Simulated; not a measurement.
# SbH2(OMe) (CH₅OSb): one molecule under many settings

Aim: run SbH2(OMe) (CH₅OSb) under a spread of inputs, and see what each costs and gives.

The runs use an electronic-structure code, Gaussian basis; the settings change from run to run.

2 further runs of the same task are left out: 2 set aside as unsound or not needed. Runs told in other sessions of the task aren't counted.

## 1. The relaxed structure

The structure was relaxed beforehand with PBE0-D4 in a triple-zeta def2 set. Sb takes a core potential in def2 sets; no spin-orbit term is included.

8 atoms, charge 0, spin multiplicity 1.

Atoms are counted from 1 here; the program's logs count them from 0.

Bond lengths: Sb1–H2 1.709 Å, Sb1–H3 1.723 Å, Sb1–O4 1.973 Å, O4–C5 1.405 Å, C5–H6 1.100 Å, C5–H7 1.094 Å, C5–H8 1.099 Å. Angles: H2–Sb1–H3 91.0°, H2–Sb1–O4 91.7°, H3–Sb1–O4 96.0°, Sb1–O4–C5 116.8°, O4–C5–H6 112.9°, O4–C5–H7 107.8°, O4–C5–H8 112.2°, H6–C5–H7 107.8°, H6–C5–H8 108.0°, H7–C5–H8 108.0°.

## 2. rPW86-PBE/def2-TZVP

Options: rVV10 dispersion, relativity set to scalar, the search for lower states set to light.

Contents of in.yaml:

```yaml
crystal:
  periodic: [false, false, false]
  atoms:
    - {symbol: Sb, position_ang: [1.033711, 1.294666, 0.414851]}
    - {symbol: H, position_ang: [2.286834, 1.440088, -0.738199]}
    - {symbol: H, position_ang: [-0.009160, 2.267472, -0.552269]}
    - {symbol: O, position_ang: [0.461689, -0.435955, -0.340572]}
    - {symbol: C, position_ang: [-0.701467, -1.009046, 0.199672]}
    - {symbol: H, position_ang: [-0.669273, -1.089287, 1.296136]}
    - {symbol: H, position_ang: [-0.796045, -2.020229, -0.206224]}
    - {symbol: H, position_ang: [-1.606288, -0.447710, -0.073396]}
basis:
  gaussian: {orbitals: def2-TZVP}
hamiltonian: {xc: {name: rPW86-PBE}, dispersion: rvv10, pseudopotentials: {relativity: scalar}}
scf: {lower_state_search: light}
output: {forces: true}
```

On the command line:

```
> dft run in.yaml --threads 4 --pin off --events-out ev --progress --plain --max-ram 3916MiB
```

Standard output:

```text
Functional definition: rPW86-PBE+rVV10
  name "rPW86-PBE+rVV10"
  cite "Murray, Lee & Langreth, J. Chem. Theory Comput. 5, 2754 (2009) doi:10.1021/ct900365q"
  cite "Perdew, Burke & Ernzerhof, Phys. Rev. Lett. 77, 3865 (1996) doi:10.1103/PhysRevLett.77.3865"
  cite "Vydrov & Van Voorhis, J. Chem. Phys. 133, 244103 (2010) doi:10.1063/1.3521275"
  cite "Sabatini, Gorni & de Gironcoli, Phys. Rev. B 87, 041108(R) (2013) doi:10.1103/PhysRevB.87.041108"
  parent "pbe"
  exchange = rpw86_x
  correlation = pbe_c + rvv10(6.3, 0.0093)
934 factors; their error is unknown
mean field evaluation 1: about -9704.4952 eV, gradient 6.9e1 eV
mean field evaluation 2: about -9569.1045 eV, gradient 2.1e2 eV
mean field evaluation 4: about -9713.4780 eV, gradient 2.3e1 eV
mean field evaluation 8: about -9714.4002 eV, gradient 1.8e-1 eV
mean field evaluation 16: about -9714.3861 eV, gradient 5.9e-3 eV
mean field -9714.38608372 eV, -356.9971039294 hartree, gradient 8.9e-6 eV, S^2 0.000000; 0 other end points of the search recorded, 0 dependent functions left out
the calculation of the forces begins
reference -9714.38619660 eV, -356.9971080778 hartree; 21, 21 occupied and 121, 121 virtual orbitals, 934 factors
Total energy: -9714.38619660 eV, -356.9971080778 hartree
Relativity: scalar
Atom 0 at     1.033711     1.294666     0.414851 Å, force     0.239829     0.550873     0.746834 eV/Å
Atom 1 at     2.286834     1.440088    -0.738199 Å, force     0.207463     0.020065    -0.225404 eV/Å
Atom 2 at    -0.009160     2.267472    -0.552269 Å, force    -0.189341     0.196637    -0.195569 eV/Å
Atom 3 at     0.461689    -0.435955    -0.340572 Å, force     0.435897    -0.413568    -0.633150 eV/Å
Atom 4 at    -0.701467    -1.009046     0.199672 Å, force    -0.495625    -0.266883     0.230078 eV/Å
Atom 5 at    -0.669273    -1.089287     1.296136 Å, force    -0.018919    -0.019895     0.172572 eV/Å
Atom 6 at    -0.796045    -2.020229    -0.206224 Å, force    -0.018230    -0.137653    -0.058939 eV/Å
Atom 7 at    -1.606288    -0.447710    -0.073396 Å, force    -0.161075     0.070424    -0.036422 eV/Å
Dipole moment:    -0.083452     0.119533     0.252567 e Å
```

It took 4.1 s on 4 threads of Arm Neoverse V1, shared host.

Largest force 0.959 eV/Å, dipole 1.40 D.

## 3. CAM-B3LYP/def2-SVP


Contents of in.yaml:

```yaml
crystal:
  periodic: [false, false, false]
  atoms:
    - {symbol: Sb, position_ang: [1.016919, 1.360330, 0.501581]}
    - {symbol: H, position_ang: [2.301793, 1.484275, -0.875001]}
    - {symbol: H, position_ang: [-0.113820, 2.160930, -0.492499]}
    - {symbol: O, position_ang: [0.612345, -0.543096, -0.466510]}
    - {symbol: C, position_ang: [-0.520202, -0.814265, 0.390568]}
    - {symbol: H, position_ang: [-0.642393, -1.216113, 1.141892]}
    - {symbol: H, position_ang: [-0.726867, -1.902055, -0.271393]}
    - {symbol: H, position_ang: [-1.622130, -0.457214, -0.159077]}
basis:
  gaussian: {orbitals: def2-SVP}
hamiltonian: {xc: {name: CAM-B3LYP}}
scf: {omitted_lower_state_checks: [starts]}
```

The command is unchanged.

Standard output:

```text
Functional definition: CAM-B3LYP
  name "CAM-B3LYP"
  cite "Yanai, Tew & Handy, Chem. Phys. Lett. 393, 51 (2004) doi:10.1016/j.cplett.2004.06.011"
  cite "Iikura, Tsuneda, Yanai & Hirao, J. Chem. Phys. 115, 3540 (2001) doi:10.1063/1.1383587"
  cite "Becke, Phys. Rev. A 38, 3098 (1988) doi:10.1103/PhysRevA.38.3098"
  cite "Lee, Yang & Parr, Phys. Rev. B 37, 785 (1988) doi:10.1103/PhysRevB.37.785"
  cite "Vosko, Wilk & Nusair, Can. J. Phys. 58, 1200 (1980) doi:10.1139/p80-159"
  parameter alpha = 0.19
  parameter beta = 0.46
  parameter omega = 0.33/bohr
  parameter ac = 0.81
  # Exact exchange under (alpha + beta erf(omega r))/r, Becke's under what is left of 1/r.
  exchange = (1 - alpha - beta)*b88_x + beta*b88_x_sr(omega) + alpha*exact_x + beta*exact_x_lr(omega)
  correlation = (1 - ac)*vwn5_c + ac*lyp_c
these checks for a lower state are left out or cut short: starts
866 factors; integrals over basis functions are off by at most 9.0e-4 eV
245 factors; integrals over basis functions are off by at most 9.2e-6 eV
mean field evaluation 1: about -9688.9316 eV, gradient 4.4e1 eV
mean field evaluation 2: about -9678.3972 eV, gradient 8.4e1 eV
mean field evaluation 4: about -9693.3466 eV, gradient 4.4e0 eV
mean field evaluation 8: about -9693.5008 eV, gradient 1.5e-1 eV
mean field evaluation 16: about -9693.5009 eV, gradient 5.3e-5 eV
mean field -9693.50093152 eV, -356.2295887426 hartree, gradient 5.3e-5 eV, S^2 0.000000; 0 other end points of the search recorded, 0 dependent functions left out
reference -9693.50104284 eV, -356.2295928333 hartree; 21, 21 occupied and 58, 58 virtual orbitals, 866 factors
Total energy: -9693.50104284 eV, -356.2295928333 hartree
Checks for a lower state left out: starts
```

It took 0.95 s on 4 threads of Arm Neoverse V1, shared host.

## 4. wB97/def2-SVPD

Set apart from the defaults: charge +1, multiplicity 2, a grid of angular degree 47, a point charge of 1.00 e beside it.

Contents of in.yaml:

```yaml
crystal:
  periodic: [false, false, false]
  atoms:
    - {symbol: Sb, position_ang: [1.033711, 1.294666, 0.414851]}
    - {symbol: H, position_ang: [2.286834, 1.440088, -0.738199]}
    - {symbol: H, position_ang: [-0.009160, 2.267472, -0.552269]}
    - {symbol: O, position_ang: [0.461689, -0.435955, -0.340572]}
    - {symbol: C, position_ang: [-0.701467, -1.009046, 0.199672]}
    - {symbol: H, position_ang: [-0.669273, -1.089287, 1.296136]}
    - {symbol: H, position_ang: [-0.796045, -2.020229, -0.206224]}
    - {symbol: H, position_ang: [-1.606288, -0.447710, -0.073396]}
basis:
  gaussian: {orbitals: def2-SVPD, final_grid: {core_spheres: 20, valence_spheres: 16, degree: 47}, point_charges: [{charge: 1.00, position_ang: [7.243, 0.938, -0.457]}]}
total_charge: 1
magnetization: {spin_polarized: true, initial_magnetization: 1}
hamiltonian: {xc: {name: wB97}}
output: {forces: true}
```

The command is unchanged.

Standard output:

```text
Functional definition: wB97
  name "wB97"
  cite "Chai & Head-Gordon, J. Chem. Phys. 128, 084106 (2008) doi:10.1063/1.2834918"
  cite "Becke, J. Chem. Phys. 107, 8554 (1997) doi:10.1063/1.475007"
  parameter omega = 0.4/bohr
  parameter cx1 = 1.13116
  parameter cx2 = -2.74915
  parameter cx3 = 12.0900
  parameter cx4 = -5.71642
  parameter css1 = -2.55352
  parameter css2 = 11.8926
  parameter css3 = -26.9452
  parameter css4 = 17.0927
  parameter cos1 = 3.99051
  parameter cos2 = -17.0066
  parameter cos3 = 1.07292
  parameter cos4 = 8.88211
  # The coefficients of nought are those of the uniform gas.
  exchange = spin_sum(e_x_unif_sr(omega)*poly(b97_u_x, 1, cx1, cx2, cx3, cx4)) + exact_x_lr(omega)
  correlation = spin_sum(e_c_pw_same_spin*poly(b97_u_same, 1, css1, css2, css3, css4))
      + integral(e_c_pw_opposite_spin*poly(b97_u_opposite, 1, cos1, cos2, cos3, cos4))
1038 factors; their error is unknown
511 factors; integrals over basis functions are off by at most 2.0e-5 eV
mean field evaluation 1: about -9676.5354 eV, gradient 5.3e1 eV
mean field evaluation 2: about -9626.4736 eV, gradient 1.1e2 eV
mean field evaluation 4: about -9688.9033 eV, gradient 3.9e0 eV
mean field evaluation 8: about -9689.1072 eV, gradient 3.7e-1 eV
mean field evaluation 16: about -9689.0738 eV, gradient 2.4e-2 eV
mean field evaluation 32: about -9688.9495 eV, gradient 2.1e0 eV
mean field -9689.07394964 eV, -356.0669001590 hartree, gradient 2.3e-5 eV, S^2 0.765462; 2 other end points of the search recorded, 0 dependent functions left out
the calculation of the forces begins
reference -9689.07394024 eV, -356.0668998136 hartree; 21, 20 occupied and 94, 95 virtual orbitals, 1038 factors
Total energy: -9689.07394024 eV, -356.0668998136 hartree
Atom 0 at     1.033711     1.294666     0.414851 Å, force     0.288138     1.011785    -1.129558 eV/Å
Atom 1 at     2.286834     1.440088    -0.738199 Å, force     0.108881    -0.056846     0.382353 eV/Å
Atom 2 at    -0.009160     2.267472    -0.552269 Å, force    -0.130603    -0.083085     0.547373 eV/Å
Atom 3 at     0.461689    -0.435955    -0.340572 Å, force     0.169173    -0.034825     0.654685 eV/Å
Atom 4 at    -0.701467    -1.009046     0.199672 Å, force    -0.944283    -1.059697    -0.526691 eV/Å
Atom 5 at    -0.669273    -1.089287     1.296136 Å, force     0.229599     0.057884     0.183429 eV/Å
Atom 6 at    -0.796045    -2.020229    -0.206224 Å, force     0.060423    -0.191179    -0.023805 eV/Å
Atom 7 at    -1.606288    -0.447710    -0.073396 Å, force    -0.074196     0.371450    -0.043852 eV/Å
Dipole moment:    -0.459381    -0.016990     0.187399 e Å
```

Wall time 10 s (4 threads of Arm Neoverse V1, shared host).

Largest force 1.544 eV/Å, ⟨S²⟩ 0.765.

## 5. SPW92/def2-SVP

Options: coordinates scaled by 1.12, the search for lower states set to off.

Contents of in.yaml:

```yaml
crystal:
  periodic: [false, false, false]
  atoms:
    - {symbol: Sb, position_ang: [1.157756, 1.450026, 0.464633]}
    - {symbol: H, position_ang: [2.561254, 1.612898, -0.826782]}
    - {symbol: H, position_ang: [-0.010259, 2.539569, -0.618541]}
    - {symbol: O, position_ang: [0.517091, -0.488269, -0.381441]}
    - {symbol: C, position_ang: [-0.785643, -1.130131, 0.223633]}
    - {symbol: H, position_ang: [-0.749586, -1.220002, 1.451672]}
    - {symbol: H, position_ang: [-0.891570, -2.262657, -0.230971]}
    - {symbol: H, position_ang: [-1.799042, -0.501435, -0.082203]}
basis:
  gaussian: {orbitals: def2-SVP}
hamiltonian: {xc: {name: SPW92}}
scf: {lower_state_search: off}
```

Launched as before.

Standard output:

```text
Functional definition: SPW92
  name "SPW92"
  cite "Dirac, Proc. Camb. Phil. Soc. 26, 376 (1930) doi:10.1017/S0305004100016108"
  cite "Slater, Phys. Rev. 81, 385 (1951) doi:10.1103/PhysRev.81.385"
  cite "Perdew & Wang, Phys. Rev. B 45, 13244 (1992) doi:10.1103/PhysRevB.45.13244"
  exchange = slater_x
  correlation = pw_c
these checks for a lower state are left out or cut short: stability, starts, cluster_reference, orbital_swaps, neighbouring_geometries, increment
907 factors; their error is unknown
mean field evaluation 1: about -9655.6100 eV, gradient 5.4e1 eV
mean field evaluation 2: about -9479.3780 eV, gradient 2.1e2 eV
mean field evaluation 4: about -9659.5424 eV, gradient 3.8e1 eV
mean field evaluation 8: about -9662.5780 eV, gradient 2.7e-1 eV
mean field evaluation 16: about -9662.5535 eV, gradient 2.2e-4 eV
mean field -9662.55354543 eV, -355.0922932804 hartree, gradient 5.7e-6 eV, S^2 0.000000; 0 other end points of the search recorded, 0 dependent functions left out
reference -9662.55357809 eV, -355.0922944809 hartree; 21, 21 occupied and 58, 58 virtual orbitals, 907 factors
Total energy: -9662.55357809 eV, -355.0922944809 hartree
Checks for a lower state left out: stability, starts, cluster_reference, orbital_swaps, neighbouring_geometries, increment
```

Wall time 0.3 s (4 threads of Arm Neoverse V1, shared host).

## 6. The runs in one table

```csv
level,charge,multiplicity,geometry,functions,energy (eV),time
rPW86-PBE/def2-TZVP,0,1,relaxed,142,-9714.386,4.1 s
CAM-B3LYP/def2-SVP,0,1,shaken,79,-9693.501,0.95 s
wB97/def2-SVPD,1,2,"relaxed, point charge",115,-9689.074,10 s
SPW92/def2-SVP,0,1,scaled,79,-9662.554,0.3 s
```

## 7. Summary of results

| quantity | value |
| --- | --- |
| runs | 4 |
| quickest | SPW92/def2-SVP, 0.3 s |
| slowest | wB97/def2-SVPD, 10 s |

The runs differ in state or geometry as well as level, so their energies can't be set against each other. wB97/def2-SVPD took 33 times as long as SPW92/def2-SVP. The jobs differ in tasks and options as well as level. At the PBE0-D4/def2-TZVP geometry and in the same state, the sound runs without point charges leave forces up to 0.96 eV/Å (rPW86-PBE/def2-TZVP).
